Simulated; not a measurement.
# Si3Rh5: one candidate structure, part 2 of 3

Aim: relax Si3Rh5 from this start, structure listed in a database for this formula (Pbam, No. 55), and see where it ends.

DFT PBE, scalar-relativistic, plane waves, PAW.

## Step 3: Rough relaxation on the coarse mesh

Changes to input.yaml since step 2:

```diff
@@ -25,3 +25,3 @@
 kpoints:
-  mp_grid: { grid: [4, 2, 6] }
+  mp_grid: { grid: [4, 2, 4] }
 hamiltonian:
@@ -35 +35,6 @@
   eigenvalues: true
+relax:
+  adjacent_minimum: "off"
+  f_tol: 0.04
+  max_steps: 70
+  cell: { stress_tol: 0.4 }
```

The run is started by

```
$ dft run input.yaml --threads 4 --pin off --max-ram 10240MiB --backend cpu --events-out ev --progress --plain --runs-dir out
```

The log of the run:

```text
Warning: RAYON_NUM_THREADS=4 ignored (pool sized by the plan → 4); use --threads N
Engine: dft, x86_64-unknown-linux-gnu
Pseudopotentials: kind: paw
Pseudopotential: Si, paw, valence charge 4, recommended cutoff 420 eV (normal), Si.paw
Pseudopotential: Rh, paw, valence charge 17, recommended cutoff 420 eV (normal), Rh.paw
Functional definition: PBE
  parameter kappa = 0.804
  parameter beta = 0.06672455060314922
  exchange = pbe_x(kappa = kappa, mu = beta*pi^2/3)
  correlation = pbe_c(beta = beta)
Crystal: 16 atoms, lattice volume = 211.893 Å³
Basis set: ecut = 420 eV, 4167 PW (Γ), exchange–correlation on 72×144×54 points (8 copies of the dense FFT grid, shifted against one another)
Bands: 117, of which v1, the nominal top of the filled ones, is band 97 counted from 1 (96 counted from 0)
Symmetry: 8 space group operations
Space group: Pbam (ITA 55), of the structure as read, at distance tolerance 6.0e-5 Å
k-points: 18 of 32
Non-local potential: Si, projectors of the file, l = 0: 2, l = 1: 2, l = 2: 2
Non-local potential: Rh, projectors of the file, l = 0: 3, l = 1: 2, l = 2: 2, l = 3: 1
PAW form: soft (Blöchl's): semilocal exchange-correlation on the pseudo side does not see the compensation charge
PAW one-centre angular grid: Si, 110 points (default); XC on 64 Gauss nodes
PAW one-centre angular grid: Rh, 590 points (default); XC on 64 Gauss nodes
Initial density: superposition of atomic densities (neutral atoms: chi_scale 0, normalization atom), corrected by the library's trained network
Initial wavefunctions: pseudopotential atomic-orbital guess
Functional: x = pbe(κ = 0.804, μ = 0.2195149727645171), c = pbe(β = 0.06672455060314922)
SCF iter   1: F=—  HF=-67855.705438 eV  |F-HF|=—  |Δ(HF+E_count)|=         —  Δρ=7.87e-3  dr2=7.31e-2  ethr=1.77e-3  ⟨swp⟩=5.2  Hψ=7439  notcnv=0  defer=37
preconditioner: auto → Kerker (q_TF=auto, 2.688 Å⁻¹)  [metal: Δε(μ)=0.005 eV  Ē_g=7.103 eV  σ=0.100 eV  W_gap=0.03  n_scr=66 (ndim 8)  ℏωp=27.2 eV  f_vac=0.000  D(μ)=12.71/eV (n_scr^D=122)]
SCF iter   2: F=—  HF=-67855.706670 eV  |F-HF|=—  |Δ(HF+E_count)|=   1.23e-3  Δρ=3.97e-3  dr2=2.11e-2  ethr=3.77e-5  ⟨swp⟩=1.9  Hψ=2501  notcnv=0  defer=57
SCF iter   3: F=—  HF=-67855.706569 eV  |F-HF|=—  |Δ(HF+E_count)|=   1.01e-4  Δρ=6.35e-4  dr2=1.15e-3  ethr=1.09e-5  ⟨swp⟩=2.4  Hψ=2628  notcnv=0  defer=57
SCF iter   4: F=—  HF=-67855.706419 eV  |F-HF|=—  |Δ(HF+E_count)|=   1.50e-4  Δρ=1.57e-4  dr2=1.19e-4  ethr=5.90e-7  ⟨swp⟩=2.3  Hψ=2881  notcnv=0  defer=57
SCF iter   5: F=—  HF=-67855.706396 eV  |F-HF|=—  |Δ(HF+E_count)|=   2.36e-5  Δρ=6.31e-5  dr2=8.44e-6  ethr=6.12e-8  ⟨swp⟩=2.1  Hψ=2876  notcnv=0  defer=57
SCF iter   6: F=—  HF=-67855.706259 eV  |F-HF|=—  |Δ(HF+E_count)|=   1.36e-4  Δρ=1.46e-5  dr2=6.13e-7  ethr=4.35e-9  ⟨swp⟩=2.0  Hψ=2883  notcnv=0  defer=57
SCF iter   7: F=-67855.706259 eV  HF=-67855.706259 eV  |F-HF|=1.81e-8  |Δ(HF+E_count)|=   3.94e-8  Δρ=6.13e-6  dr2=4.26e-8  ethr=5.15e-11  ⟨swp⟩=9.7  Hψ=9169  notcnv=0
SCF 1 converged in 7 iterations: F = -67855.706259 eV  dr2 = 4.26e-8
relax step   1: F+E_penalty+E_count = -67855.70625940 eV  Δ(F+E_penalty+E_count) = +0.000e0 eV  max|allowed force component| = 1.296e-1 eV/Å  Δτ_max = 0.0000 Å  P = +4.789 GPa  Ω = 211.893 Å³  (7 SCF iters, dr2 threshold 1.00e-7 eV, accepted)
Crystal: 16 atoms, lattice volume = 217.570 Å³
Basis set: ecut = 420 eV, 4265 PW (Γ), exchange–correlation on 72×144×54 points (8 copies of the dense FFT grid, shifted against one another)
Initial density: handed on by an earlier stage of this run
Initial wavefunctions: those handed on with the density
iter 1 solved again at ethr=1.96e-5 eV; its pass at ethr=3.10e-3 eV (dr2=3.80e-2 eV) is discarded
SCF iter   1: F=—  HF=-67855.767803 eV  |F-HF|=—  |Δ(HF+E_count)|=         —  Δρ=3.92e-3  dr2=4.38e-2  ethr=1.96e-5  ⟨swp⟩=1.9  Hψ=8363  notcnv=0
preconditioner: auto → Kerker (q_TF=auto, 2.677 Å⁻¹)  [metal: Δε(μ)=0.016 eV  Ē_g=6.903 eV  σ=0.100 eV  W_gap=0.09  n_scr=66 (ndim 8)  ℏωp=26.9 eV  f_vac=0.000  D(μ)=12.86/eV (n_scr^D=122)]
SCF iter   2: F=—  HF=-67855.761092 eV  |F-HF|=—  |Δ(HF+E_count)|=   6.71e-3  Δρ=1.90e-3  dr2=1.09e-2  ethr=1.96e-5  ⟨swp⟩=1.0  Hψ=2106  notcnv=0
SCF iter   3: F=—  HF=-67855.759125 eV  |F-HF|=—  |Δ(HF+E_count)|=   1.97e-3  Δρ=3.76e-4  dr2=2.73e-4  ethr=5.62e-6  ⟨swp⟩=2.0  Hψ=2779  notcnv=0
SCF iter   4: F=—  HF=-67855.758883 eV  |F-HF|=—  |Δ(HF+E_count)|=   2.42e-4  Δρ=6.39e-5  dr2=1.35e-5  ethr=1.41e-7  ⟨swp⟩=2.2  Hψ=3132  notcnv=0
iter 5 did not close the SCF: its close was put off for the readings that it lacked (scf_convergence_deferred on its scf_iter line)
SCF iter   5: F=-67855.758880 eV  HF=-67855.758881 eV  |F-HF|=6.51e-7  |Δ(HF+E_count)|=   1.74e-6  Δρ=2.11e-5  dr2=9.73e-7  ethr=6.96e-9  ⟨swp⟩=2.3  Hψ=3476  notcnv=0
SCF iter   6: F=-67855.758881 eV  HF=-67855.758881 eV  |F-HF|=2.84e-8  |Δ(HF+E_count)|=   1.54e-7  Δρ=5.87e-6  dr2=5.87e-8  ethr=5.02e-10  ⟨swp⟩=3.0  Hψ=6972  notcnv=0
SCF 2 converged in 6 iterations: F = -67855.758881 eV  dr2 = 5.87e-8
relax step   2: F+E_penalty+E_count = -67855.75888073 eV  Δ(F+E_penalty+E_count) = -5.262e-2 eV  max|allowed force component| = 7.904e-2 eV/Å  Δτ_max = 0.0104 Å  P = -1.186 GPa  Ω = 217.570 Å³  energy of the carried Pulay correction = -3.262e-3 eV  (6 SCF iters, dr2 threshold 1.60e-6 eV, accepted)
Crystal: 16 atoms, lattice volume = 216.234 Å³
Basis set: ecut = 420 eV, 4237 PW (Γ), exchange–correlation on 72×144×54 points (8 copies of the dense FFT grid, shifted against one another)
iter 1 solved again at ethr=1.34e-6 eV; its pass at ethr=3.10e-3 eV (dr2=2.60e-3 eV) is discarded
SCF iter   1: F=—  HF=-67855.767157 eV  |F-HF|=—  |Δ(HF+E_count)|=         —  Δρ=1.22e-3  dr2=2.66e-3  ethr=1.34e-6  ⟨swp⟩=2.0  Hψ=8325  notcnv=0
preconditioner: auto → Kerker (q_TF=auto, 2.679 Å⁻¹)  [metal: Δε(μ)=0.004 eV  Ē_g=6.939 eV  σ=0.100 eV  W_gap=0.02  n_scr=66 (ndim 8)  ℏωp=27.0 eV  f_vac=0.000  D(μ)=12.86/eV (n_scr^D=122)]
SCF iter   2: F=—  HF=-67855.766796 eV  |F-HF|=—  |Δ(HF+E_count)|=   3.60e-4  Δρ=6.22e-4  dr2=6.60e-4  ethr=1.34e-6  ⟨swp⟩=1.0  Hψ=2106  notcnv=0
SCF iter   3: F=—  HF=-67855.766482 eV  |F-HF|=—  |Δ(HF+E_count)|=   3.14e-4  Δρ=1.15e-4  dr2=2.22e-5  ethr=3.40e-7  ⟨swp⟩=2.4  Hψ=3034  notcnv=0
iter 4 did not close the SCF: its close was put off for the readings that it lacked (scf_convergence_deferred on its scf_iter line)
SCF iter   4: F=-67855.766479 eV  HF=-67855.766479 eV  |F-HF|=7.00e-7  |Δ(HF+E_count)|=   2.50e-6  Δρ=1.82e-5  dr2=1.10e-6  ethr=1.14e-8  ⟨swp⟩=2.1  Hψ=3072  notcnv=0
iter 5 did not close the SCF: its close was put off for the readings that it lacked (scf_convergence_deferred on its scf_iter line)
SCF iter   5: F=-67855.766479 eV  HF=-67855.766479 eV  |F-HF|=1.26e-7  |Δ(HF+E_count)|=   1.16e-7  Δρ=9.50e-6  dr2=1.88e-7  ethr=5.66e-10  ⟨swp⟩=2.3  Hψ=3319  notcnv=0
SCF iter   6: F=-67855.766479 eV  HF=-67855.766479 eV  |F-HF|=6.55e-9  |Δ(HF+E_count)|=   3.24e-8  Δρ=3.67e-6  dr2=1.50e-8  ethr=9.69e-11  ⟨swp⟩=2.2  Hψ=6307  notcnv=0
SCF 3 converged in 6 iterations: F = -67855.766479 eV  dr2 = 1.50e-8
relax step   3: F+E_penalty+E_count = -67855.76647919 eV  Δ(F+E_penalty+E_count) = -7.598e-3 eV  max|allowed force component| = 3.136e-2 eV/Å  Δτ_max = 0.0089 Å  P = +0.006 GPa  Ω = 216.234 Å³  energy of the carried Pulay correction = -2.502e-3 eV  (6 SCF iters, dr2 threshold 1.60e-6 eV, accepted)
Basis set: ecut = 420 eV, 4237 PW (Γ), exchange–correlation on 80×144×54 points (8 copies of the dense FFT grid, shifted against one another)
Initial wavefunctions: pseudopotential atomic-orbital guess (no wavefunctions were taken with the density)
iter 1 solved again at ethr=2.29e-7 eV; its pass at ethr=3.10e-3 eV (dr2=4.44e-4 eV) is discarded
SCF iter   1: F=—  HF=-67855.768909 eV  |F-HF|=—  |Δ(HF+E_count)|=         —  Δρ=2.60e-4  dr2=3.74e-6  ethr=2.29e-7  ⟨swp⟩=3.0  Hψ=12497  notcnv=0
preconditioner: auto → Kerker (q_TF=auto, 2.679 Å⁻¹)  [metal: Δε(μ)=0.007 eV  Ē_g=6.939 eV  σ=0.100 eV  W_gap=0.04  n_scr=66 (ndim 8)  ℏωp=27.0 eV  f_vac=0.000  D(μ)=12.89/eV (n_scr^D=122)]
SCF iter   2: F=—  HF=-67855.768797 eV  |F-HF|=—  |Δ(HF+E_count)|=   1.12e-4  Δρ=1.32e-4  dr2=9.27e-7  ethr=1.93e-9  ⟨swp⟩=2.3  Hψ=3335  notcnv=0
iter 3 did not close the SCF: its close was put off for the readings that it lacked (scf_convergence_deferred on its scf_iter line)
SCF iter   3: F=-67855.768881 eV  HF=-67855.768881 eV  |F-HF|=8.23e-8  |Δ(HF+E_count)|=   8.33e-5  Δρ=4.37e-6  dr2=2.48e-9  ethr=4.78e-10  ⟨swp⟩=1.0  Hψ=2106  notcnv=0
iter 4 did not close the SCF: its close was put off for the readings that it lacked (scf_convergence_deferred on its scf_iter line)
SCF iter   4: F=-67855.768881 eV  HF=-67855.768881 eV  |F-HF|=1.75e-10  |Δ(HF+E_count)|=   8.28e-8  Δρ=5.10e-7  dr2=4.38e-10  ethr=1.28e-12  ⟨swp⟩=2.0  Hψ=3858  notcnv=0
iter 5 did not close the SCF: its close was put off for the readings that it lacked (scf_convergence_deferred on its scf_iter line)
SCF iter   5: F=-67855.768881 eV  HF=-67855.768881 eV  |F-HF|=0.00e0  |Δ(HF+E_count)|=    0.00e0  Δρ=1.22e-7  dr2=3.06e-11  ethr=1.00e-12  ⟨swp⟩=1.0  Hψ=2106  notcnv=0
SCF iter   6: F=-67855.768881 eV  HF=-67855.768881 eV  |F-HF|=1.46e-11  |Δ(HF+E_count)|=    0.00e0  Δρ=4.01e-8  dr2=4.14e-12  ethr=1.00e-12  ⟨swp⟩=1.5  Hψ=4612  notcnv=0
SCF 4 converged in 6 iterations: F = -67855.768881 eV  dr2 = 4.14e-12
relax step   4: F+E_penalty+E_count = -67855.76888060 eV  Δ(F+E_penalty+E_count) = -2.401e-3 eV  max|allowed force component| = 3.129e-2 eV/Å  Δτ_max = 0.0000 Å  P = +0.006 GPa  Ω = 216.234 Å³  stress off target by 3.61e-2 GPa  SCF on the basis re-selected at this cell (its energy is not comparable with the rows above)  (6 SCF iters)
basis re-selected at this cell: Δ(F+E_penalty+E_count) = -2.401e-3 eV, ΔP = -0.000 GPa vs the last step (what re-selecting the basis moved, of the pressure what is left beyond the Pulay correction that the steps carried, after the strain that the cell walked since its last selection, with what the two solves' SCF thresholds leave and, on support functions, any second-order correction that the steps lacked; it is no measure of the basis error at this ecutwfc). The dense FFT grid was sized anew with the basis: this SCF ran on 40×72×27 points, the steps before it on 36×72×27, so part of this shift can come from that change (see relax.cell in the input reference). This SCF's stress stands 3.61e-2 GPa from its target on what of the cell is left free (relax.cell.stress_tol is 4.00e-1 GPa) and its largest allowed force component is 3.13e-2 eV/Å (relax.f_tol is 4.00e-2 eV/Å): within both
SCF converged after 6 iterations
Free energy (F): -67855.768881 eV
Harris-Foulkes:  -67855.768881 eV  (|F-HF|=1.46e-11)
Internal energy: -67855.704412 eV  (E = F + TS)
E sigma→0 (E₀):  -67855.736646 eV
Entropy (-TS):   -0.064468 eV (-4.029 meV/atom)
Fermi energy:    18.459326 eV
--- Per-component energies (eV) ---
  E_band       = -1205.951536
  E_kinetic    = 6022.909574
  E_local      = -19803.608877  (includes V_loc(G=0)·N_el)
  E_nonlocal   = 3699.349193
  E_hartree    = 7351.171145
  E_xc         = -2566.413006
  E_vxc        = -3088.424985  (∫ρ·V_xc dr)
  E_paw        = -38952.876146  (= ΣΔE_a)
  E_vpaw       = -2738.527791  (= ΣTr[D̂ρ^β])
  E_aug_tail   = 0.009039  (compensation charges beyond the density's cutoff)
  E_ewald      = -23606.245333
  E_smearing   = -0.064468  (= −TS)
  E_closure    = 0.000000  (closes the sum)
  Σ components = -67855.768881   (vs F -67855.768881, Δ=0.00e0)
--- Forces (eV/Å), atoms counted from 1 ---
  atom   1  Si     0.01042219    -0.01081374    -0.00000000
  atom   2  Si    -0.01042219     0.01081374     0.00000000
  atom   3  Si     0.01042219     0.01081374    -0.00000000
  atom   4  Si    -0.01042219    -0.01081374     0.00000000
  atom   5  Si     0.00000000     0.00000000     0.00000000
  atom   6  Si    -0.00000000    -0.00000000     0.00000000
  atom   7  Rh     0.01606547     0.01074024     0.00000000
  atom   8  Rh    -0.01606547    -0.01074024    -0.00000000
  atom   9  Rh     0.01606547    -0.01074024     0.00000000
  atom  10  Rh    -0.01606547     0.01074024    -0.00000000
  atom  11  Rh     0.00839512     0.03129331    -0.00000000
  atom  12  Rh    -0.00839512    -0.03129331     0.00000000
  atom  13  Rh     0.00839512    -0.03129331    -0.00000000
  atom  14  Rh    -0.00839512     0.03129331     0.00000000
  atom  15  Rh    -0.00000000     0.00000000     0.00000000
  atom  16  Rh    -0.00000000    -0.00000000     0.00000000
  max |Σ_I F_I| component: 5.20e-18 eV/Å
--- Stress (GPa, compression-positive) ---
       -0.014637       0.000000       0.000000
        0.000000      -0.004162       0.000000
        0.000000       0.000000       0.036062
  P = ⅓ Tr σ = 0.0058 GPa (0.058 kbar)
--- Band table (eV; the first three rows and the last of 18) ---
  k-point 0: bands = ["-60.0967", "-60.0952", "-60.0708", "-60.0704", "-60.0052", "-60.0023", "-59.9793", "-59.9782", "-59.9778", "-59.9750", "-28.1717", "-28.1480", "-28.1124", "-28.1000", "-28.0851", "-28.0653", "-28.0603", "-28.0458", "-28.0338", "-28.0328", "-28.0058", "-28.0023", "-28.0013", "-27.9788", "-27.9675", "-27.9622", "-27.9355", "-27.9244", "-27.8990", "-27.8875", "-27.8850", "-27.8786", "-27.8742", "-27.8650", "-27.8644", "-27.8556", "-27.8465", "-27.8360", "-27.7811", "-27.7799", "6.9691", "8.2723", "8.3110", "9.6060", "10.1032", "10.2398", "12.3957", "12.4512", "12.4515", "12.5126", "12.8769", "13.0331", "13.1742", "13.2838", "13.3940", "13.4573", "13.5347", "13.8996", "13.9345", "13.9870", "13.9885", "14.0697", "14.2572", "14.3172", "14.4517", "14.8514", "15.0045", "15.0775", "15.0876", "15.3968", "15.5533", "15.6069", "15.6287", "15.7062", "15.9160", "16.1221", "16.1577", "16.1932", "16.5293", "16.5309", "16.6308", "16.6988", "16.7063", "16.7214", "16.9404", "16.9501", "16.9704", "16.9819", "17.1121", "17.3479", "17.4020", "17.4515", "17.4551", "17.8771", "18.0116", "18.1230", "18.1232", "18.1833", "18.6018", "18.6204", "19.6548", "19.8673", "20.1297", "20.9487", "20.9551", "21.3698", "21.7803", "22.1489", "22.2165", "22.4042", "22.9981", "23.4531", "23.7190", "23.9393", "24.3624", "24.5693", "24.8371"]
  k-point 1: bands = ["-60.0948", "-60.0937", "-60.0707", "-60.0703", "-60.0020", "-60.0003", "-59.9823", "-59.9818", "-59.9778", "-59.9764", "-28.1702", "-28.1528", "-28.1129", "-28.1086", "-28.0930", "-28.0779", "-28.0653", "-28.0632", "-28.0492", "-28.0464", "-28.0178", "-28.0001", "-27.9930", "-27.9659", "-27.9652", "-27.9508", "-27.9255", "-27.9084", "-27.8997", "-27.8986", "-27.8981", "-27.8919", "-27.8745", "-27.8648", "-27.8562", "-27.8496", "-27.8424", "-27.8267", "-27.7760", "-27.7676", "7.5974", "8.6845", "8.7813", "9.7069", "9.8265", "10.0169", "12.6351", "12.6765", "12.8222", "12.8990", "12.9154", "13.0103", "13.1048", "13.4503", "13.4508", "13.4877", "13.5168", "13.9695", "14.0719", "14.1416", "14.2516", "14.3125", "14.3384", "14.5694", "14.5958", "14.8020", "14.9160", "14.9316", "15.0589", "15.0922", "15.2224", "15.4638", "15.5289", "15.6304", "15.7558", "15.9475", "16.1353", "16.1389", "16.3320", "16.3662", "16.4033", "16.4431", "16.4476", "16.5558", "16.6831", "16.8464", "16.8872", "16.9598", "16.9649", "17.0269", "17.1381", "17.2863", "17.5170", "17.6835", "17.7977", "18.2131", "18.3255", "18.3956", "18.9077", "19.1723", "19.4629", "19.5352", "19.6344", "19.8362", "20.8741", "21.1169", "21.5359", "21.6022", "21.9148", "22.1750", "22.2019", "22.6900", "23.0115", "23.8042", "24.1177", "24.2388", "24.5860"]
  k-point 2: bands = ["-60.0929", "-60.0921", "-60.0706", "-60.0703", "-59.9974", "-59.9969", "-59.9868", "-59.9867", "-59.9779", "-59.9778", "-28.1703", "-28.1543", "-28.1206", "-28.1155", "-28.1094", "-28.0932", "-28.0877", "-28.0525", "-28.0507", "-28.0461", "-28.0211", "-28.0058", "-27.9795", "-27.9635", "-27.9602", "-27.9445", "-27.9299", "-27.9212", "-27.9167", "-27.9110", "-27.8797", "-27.8741", "-27.8726", "-27.8646", "-27.8528", "-27.8528", "-27.8353", "-27.8302", "-27.7689", "-27.7538", "8.8759", "9.2752", "9.4368", "9.4846", "9.5128", "9.5562", "11.8493", "12.1220", "12.3084", "13.0635", "13.2443", "13.5428", "13.6074", "13.7344", "13.7616", "13.7638", "13.7733", "14.0782", "14.1128", "14.4486", "14.6551", "14.6555", "14.6732", "14.9115", "14.9804", "15.0410", "15.0617", "15.1869", "15.2067", "15.3688", "15.4101", "15.4142", "15.5599", "15.7792", "15.7813", "15.8464", "15.8764", "15.9261", "15.9332", "15.9349", "16.0675", "16.1540", "16.1960", "16.3574", "16.3810", "16.5311", "16.5634", "16.6123", "16.6517", "16.6749", "16.7530", "16.8311", "17.0783", "17.2934", "17.3106", "17.5303", "17.9278", "18.3373", "18.3532", "18.5198", "19.6428", "19.8789", "19.8820", "20.2095", "20.2422", "20.4848", "21.4213", "21.7904", "21.9381", "22.0652", "22.5017", "22.5550", "23.2253", "23.2594", "23.6478", "23.7819", "23.9225"]
  k-point 17: bands = ["-60.0817", "-60.0817", "-60.0813", "-60.0813", "-59.9972", "-59.9972", "-59.9867", "-59.9867", "-59.9778", "-59.9778", "-28.1164", "-28.1164", "-28.1117", "-28.1117", "-28.1108", "-28.1108", "-28.0747", "-28.0747", "-28.0294", "-28.0294", "-28.0156", "-28.0156", "-27.9931", "-27.9931", "-27.9852", "-27.9852", "-27.9169", "-27.9169", "-27.8963", "-27.8963", "-27.8837", "-27.8837", "-27.8811", "-27.8811", "-27.8448", "-27.8448", "-27.8433", "-27.8433", "-27.7678", "-27.7678", "9.5659", "9.5659", "9.6338", "9.6338", "9.7087", "9.7087", "11.9013", "11.9013", "11.9649", "11.9649", "13.4914", "13.4914", "13.5093", "13.5093", "13.6623", "13.6623", "13.8404", "13.8404", "14.0427", "14.0427", "14.2979", "14.2979", "14.5700", "14.5700", "14.5911", "14.5911", "14.7815", "14.7815", "15.0394", "15.0394", "15.2044", "15.2044", "15.5392", "15.5392", "15.5532", "15.5532", "16.0228", "16.0228", "16.1175", "16.1175", "16.2187", "16.2187", "16.3233", "16.3233", "16.6385", "16.6385", "16.9060", "16.9060", "16.9522", "16.9522", "16.9621", "16.9621", "17.2739", "17.2739", "17.5591", "17.5591", "18.4043", "18.4043", "19.1420", "19.1420", "19.2928", "19.2928", "19.9089", "19.9089", "20.2306", "20.2306", "21.6336", "21.6336", "23.1016", "23.1016", "23.6750", "23.6750", "23.7637", "23.7637", "24.3383", "24.3383", "25.2832"]
--- Relaxed structure (3 steps of the walk, 3 accepted, 1 SCFs on fresh bases) ---
  F+E_penalty+E_count = -67855.76888060 eV   max|allowed force component| = 3.129e-2 eV/Å   (the final SCF, on the basis selected at the relaxed cell)
  cell:  # Å, volume = 216.2343 Å³
    - [5.395660819891913, 4.753204273074578e-34, -3.0247663555929135e-34]
    - [9.092016412449022e-34, 10.306511526766725, -1.0331836832328435e-34]
    - [-4.687825341274197e-34, -3.906521117728498e-35, 3.8883760321359055]
  atoms:
    - { symbol: Si, position: [0.0937764098538248, 0.655871068966891, 0.5000000000000001] }
    - { symbol: Si, position: [0.9062235901461753, 0.3441289310331091, 0.5000000000000001] }
    - { symbol: Si, position: [0.5937764098538247, 0.844128931033109, 0.5000000000000001] }
    - { symbol: Si, position: [0.40622359014617526, 0.15587106896689096, 0.5000000000000001] }
    - { symbol: Si, position: [0.5, 0.5, 4.777738755226989e-35] }
    - { symbol: Si, position: [-2.0263991517234007e-20, 1.0593787637402565e-20, 6.33305554227952e-35] }
    - { symbol: Rh, position: [0.3325891124785184, 0.3927544016020894, 0.5000000000000001] }
    - { symbol: Rh, position: [0.6674108875214816, 0.6072455983979107, 0.5000000000000001] }
    - { symbol: Rh, position: [0.8325891124785183, 0.10724559839791063, 0.5000000000000001] }
    - { symbol: Rh, position: [0.16741088752148162, 0.8927544016020894, 0.5000000000000001] }
    - { symbol: Rh, position: [0.33958112084857156, 0.7122220393528144, 3.2151314207351512e-34] }
    - { symbol: Rh, position: [0.6604188791514284, 0.28777796064718575, 1.5976019622005203e-34] }
    - { symbol: Rh, position: [0.8395811208485716, 0.7877779606471859, -1.2641809259761345e-34] }
    - { symbol: Rh, position: [0.16041887915142838, 0.21222203935281422, -2.3217963411718545e-34] }
    - { symbol: Rh, position: [0.5, 1.0593787637402565e-20, 2.841855391842544e-34] }
    - { symbol: Rh, position: [-2.0263991517233914e-20, 0.5, -2.2984665893660666e-34] }
```

Run time: 46 s. Hardware: 4 threads of Intel Xeon Platinum 8488C (Sapphire Rapids), shared host; peak memory 1.1 GiB.

Relaxation path:

| step | E - E(step 1) (eV/cell) | largest force component (eV/Å) | pressure (GPa) | volume (Å³) |
| --- | --- | --- | --- | --- |
| 1 | 0.0000 | 0.1296 | 4.79 | 211.89 |
| 2 | -0.0526 | 0.0790 | -1.19 | 217.57 |
| 3 | -0.0602 | 0.0314 | 0.01 | 216.23 |
| 4 | -0.0626 | 0.0313 | 0.01 | 216.23 |

Step 1 is the start. Step 4 repeats the geometry before it on a plane-wave basis chosen anew for that cell, so its energy need not be comparable with the rows above.

|  | before | after | change |
| --- | --- | --- | --- |
| a (Å) | 5.350 | 5.396 | +0.8 % |
| b (Å) | 10.234 | 10.307 | +0.7 % |
| c (Å) | 3.870 | 3.888 | +0.5 % |
| volume (Å³/atom) | 13.24 | 13.51 | +2.0 % |
| shortest distance (Å) | 2.337 | 2.352 | +0.7 % |
| space group (0.01 Å) | Pbam | Pbam | same |

The run keeps the 8 symmetry operations of the start, so it could not have lowered the symmetry.

(Part 2 of 3 ends here.)
